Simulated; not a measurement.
# Nb2O5: scans of the energy surface

This session takes Nb2O5 and sets out to break the symmetry and see whether a relaxation comes back.

Computed with an electronic-structure code (DFT r2SCAN, scalar-relativistic, plane waves, PAW, unless a step's input says otherwise).

2 further runs of the same task are left out: 2 set aside as unsound or not needed.

### Step 1. The starting structure

It takes space group C2/m (No. 12, monoclinic). The conventional cell has a = 12.895 Å, b = 3.824 Å, c = 3.983 Å, α = 90.00°, β = 90.70°, γ = 90.00°. Around Nb (site symmetry m) lie 6 O at 1.77 to 2.21 Å. Around O (site symmetry m) lie 2 Nb at 1.77 to 2.21 Å. O (site symmetry 2/m) has 2 Nb at 1.90 Å in its first shell of neighbours. O (site symmetry m) has 3 Nb at 1.99 to 2.20 Å in its first shell of neighbours.

Coordinates:

```cif
data_structure
_symmetry_space_group_name_H-M 'C2/m'
_symmetry_Int_Tables_number 12
_cell_length_a 12.8949
_cell_length_b 3.8239
_cell_length_c 3.9827
_cell_angle_alpha 90.000
_cell_angle_beta 90.703
_cell_angle_gamma 90.000
_cell_volume 196.37
loop_
_atom_site_label
_atom_site_type_symbol
_atom_site_symmetry_multiplicity
_atom_site_Wyckoff_symbol
_atom_site_fract_x
_atom_site_fract_y
_atom_site_fract_z
_atom_site_occupancy
Nb1 Nb 4 i 0.35365 0.50000 0.93349 1
O1 O 4 i 0.35121 0.50000 0.48794 1
O2 O 2 a 0.00000 0.00000 0.00000 1
O3 O 4 i 0.18479 0.50000 0.00397 1
```

It goes back to an entry of the Materials Project, which need not be the stable form.

It is the result of an earlier relaxation at this level (volume 14.03 Å³/atom; gap on the mesh: 2.74 eV).

### Step 2. The undisturbed cell

input.yaml reads:

```yaml
crystal:
  lattice:
    - [6.4474698284, -1.9119285147, 0.0076901944]
    - [6.4474698284, 1.9119285147, 0.0076901944]
    - [-0.0535874754, 0.0, 3.982376598]
  atoms:
    - { symbol: Nb, position: [0.8536457126, 0.8536457126, 0.9334866528] }
    - { symbol: Nb, position: [0.1463542874, 0.1463542874, 0.0665133472] }
    - { symbol: O, position: [0.8512102728, 0.8512102728, 0.487944793] }
    - { symbol: O, position: [0.1487897272, 0.1487897272, 0.512055207] }
    - { symbol: O, position: [0.0, 0.0, 0.0] }
    - { symbol: O, position: [0.6847908524, 0.6847908524, 0.0039708314] }
    - { symbol: O, position: [0.3152091476, 0.3152091476, 0.9960291686] }
basis:
  ecutwfc: 500
kpoints:
  mp_grid: { grid: [6, 6, 6] }
hamiltonian:
  xc: r2scan
scf:
  occupations: { method: gaussian, width: 0.05 }
output:
  forces: true
  stress: true
  eigenvalues: true
```

The run is started by

```bash
$ dft run input.yaml --threads 2 --pin off --max-ram 5120MiB --backend cpu --events-out ev --progress --plain --runs-dir out
```

Log (excerpt; [...] marks lines left out):

```text
Warning: RAYON_NUM_THREADS=2 ignored (pool sized by the plan → 2); use --threads N
[...]
Pseudopotentials: kind: paw
Pseudopotential: Nb, paw, valence charge 13, recommended cutoff 500 eV (meta_gga), Nb.paw
Pseudopotential: O, paw, valence charge 6, recommended cutoff 500 eV (meta_gga), O.paw
Functional definition: r2SCAN
[...]
Crystal: 7 atoms, lattice volume = 98.184 Å³
Basis set: ecut = 500 eV, 2473 PW (Γ), exchange–correlation on 200×200×120 points (64 copies of the dense FFT grid, shifted against one another)
Bands: 35, of which v1, the nominal top of the filled ones, is band 28 counted from 1 (27 counted from 0)
Symmetry: 4 space group operations
Space group: C2/m (ITA 12), of the structure as read, at distance tolerance 4.6e-5 Å
[...]
SCF converged after 9 iterations
Free energy (F): -11977.337851 eV
[...]
E sigma→0 (E₀):  -11977.337851 eV
Fermi energy:    7.316129 eV
[...]
--- Forces (eV/Å), atoms counted from 1 ---
  atom   1  Nb     0.00011034    -0.00000000    -0.00013807
  atom   2  Nb    -0.00011034     0.00000000     0.00013807
  atom   3  O      0.00054125    -0.00000000     0.00074267
  atom   4  O     -0.00054125     0.00000000    -0.00074267
  atom   5  O      0.00000000     0.00000000    -0.00000000
  atom   6  O     -0.00059487     0.00000000     0.00055458
  atom   7  O      0.00059487    -0.00000000    -0.00055458
[...]
--- Stress (GPa, compression-positive) ---
       -0.002994       0.000000      -0.003496
        0.000000       0.000849       0.000000
       -0.003495       0.000000      -0.003145
  P = ⅓ Tr σ = -0.0018 GPa (-0.018 kbar)
--- Band table (eV; the first three rows and the last of 68) ---
[...]
```

Wall time 16 s (2 threads of Intel Xeon Platinum 8259CL at 2.50GHz (Skylake/Cascade Lake), shared host); peak memory 0.86 GiB.

The reference gives a free energy of -11977.3379 eV, pressure 0.00 GPa, largest force 0.001 eV/Å and gap on the mesh 2.74 eV.

### Step 3. The disturbance

All atoms moved at random, sigma 0.4 Å a component. Displacements in the unstrained cell, with the mean shift removed:

```csv
atom,ux (Å),uy (Å),uz (Å)
Nb1,-0.162,-0.280,-0.351
Nb2,-0.023,0.508,-0.009
O3,-0.046,0.135,0.435
O4,-0.271,-0.070,0.104
O5,0.512,0.373,0.076
O6,-0.046,-0.460,-0.236
O7,0.036,-0.206,-0.019
```

### Step 4. Single point of the disturbed structure

input.yaml reads:

```yaml
crystal:
  lattice:
    - [6.4474698284, -1.9119285147, 0.0076901944]
    - [6.4474698284, 1.9119285147, 0.0076901944]
    - [-0.0535874754, 0.0, 3.982376598]
  atoms:
    - { symbol: Nb, position: [0.9138865619, 0.7675919202, 0.8454698338] }
    - { symbol: Nb, position: [0.0116767857, 0.2774451933, 0.0641820205] }
    - { symbol: O, position: [0.8128649499, 0.8833207847, 0.5972792808] }
    - { symbol: O, position: [0.1462241089, 0.10953667, 0.5381852781] }
    - { symbol: O, position: [-0.0576659368, 0.1371999622, 0.0189583992] }
    - { symbol: O, position: [0.8012264808, 0.5607472428, -0.0552592339] }
    - { symbol: O, position: [0.3717870496, 0.2641582268, 0.9911844215] }
basis:
  ecutwfc: 500
kpoints:
  mp_grid: { grid: [6, 6, 6] }
hamiltonian:
  xc: r2scan
scf:
  occupations: { method: gaussian, width: 0.05 }
output:
  forces: true
  stress: true
  eigenvalues: true
```

The run is started by

```bash
$ dft run input.yaml --threads 2 --pin off --max-ram 5120MiB --backend cpu --events-out ev --progress --plain --runs-dir out
```

Log (excerpt; [...] marks lines left out):

```text
Warning: RAYON_NUM_THREADS=2 ignored (pool sized by the plan → 2); use --threads N
[...]
Pseudopotentials: kind: paw
Pseudopotential: Nb, paw, valence charge 13, recommended cutoff 500 eV (meta_gga), Nb.paw
Pseudopotential: O, paw, valence charge 6, recommended cutoff 500 eV (meta_gga), O.paw
Functional definition: r2SCAN
[...]
Crystal: 7 atoms, lattice volume = 98.184 Å³
[...]
  atom   4  O      1.94458499    -0.83791477     1.00537081
  atom   5  O    -47.98286660    -1.54065459    -7.49074430
  atom   6  O     48.72867759   106.62954213   -51.55624854
  atom   7  O      0.06604633    -3.19561075     0.47602016
[...]
--- Stress (GPa, compression-positive) ---
      147.834990     100.301555     -58.827431
      100.301576     220.791884    -194.181301
      -58.827439    -194.181314     329.720673
  P = ⅓ Tr σ = 232.7825 GPa (2327.825 kbar)
--- Band table (eV; the first three rows and the last of 112) ---
[...]
```

Run time: 48 s. Hardware: 2 threads of Intel Xeon Platinum 8259CL at 2.50GHz (Skylake/Cascade Lake), shared host; peak memory 0.86 GiB.

(Part 1 of 4 ends here.)
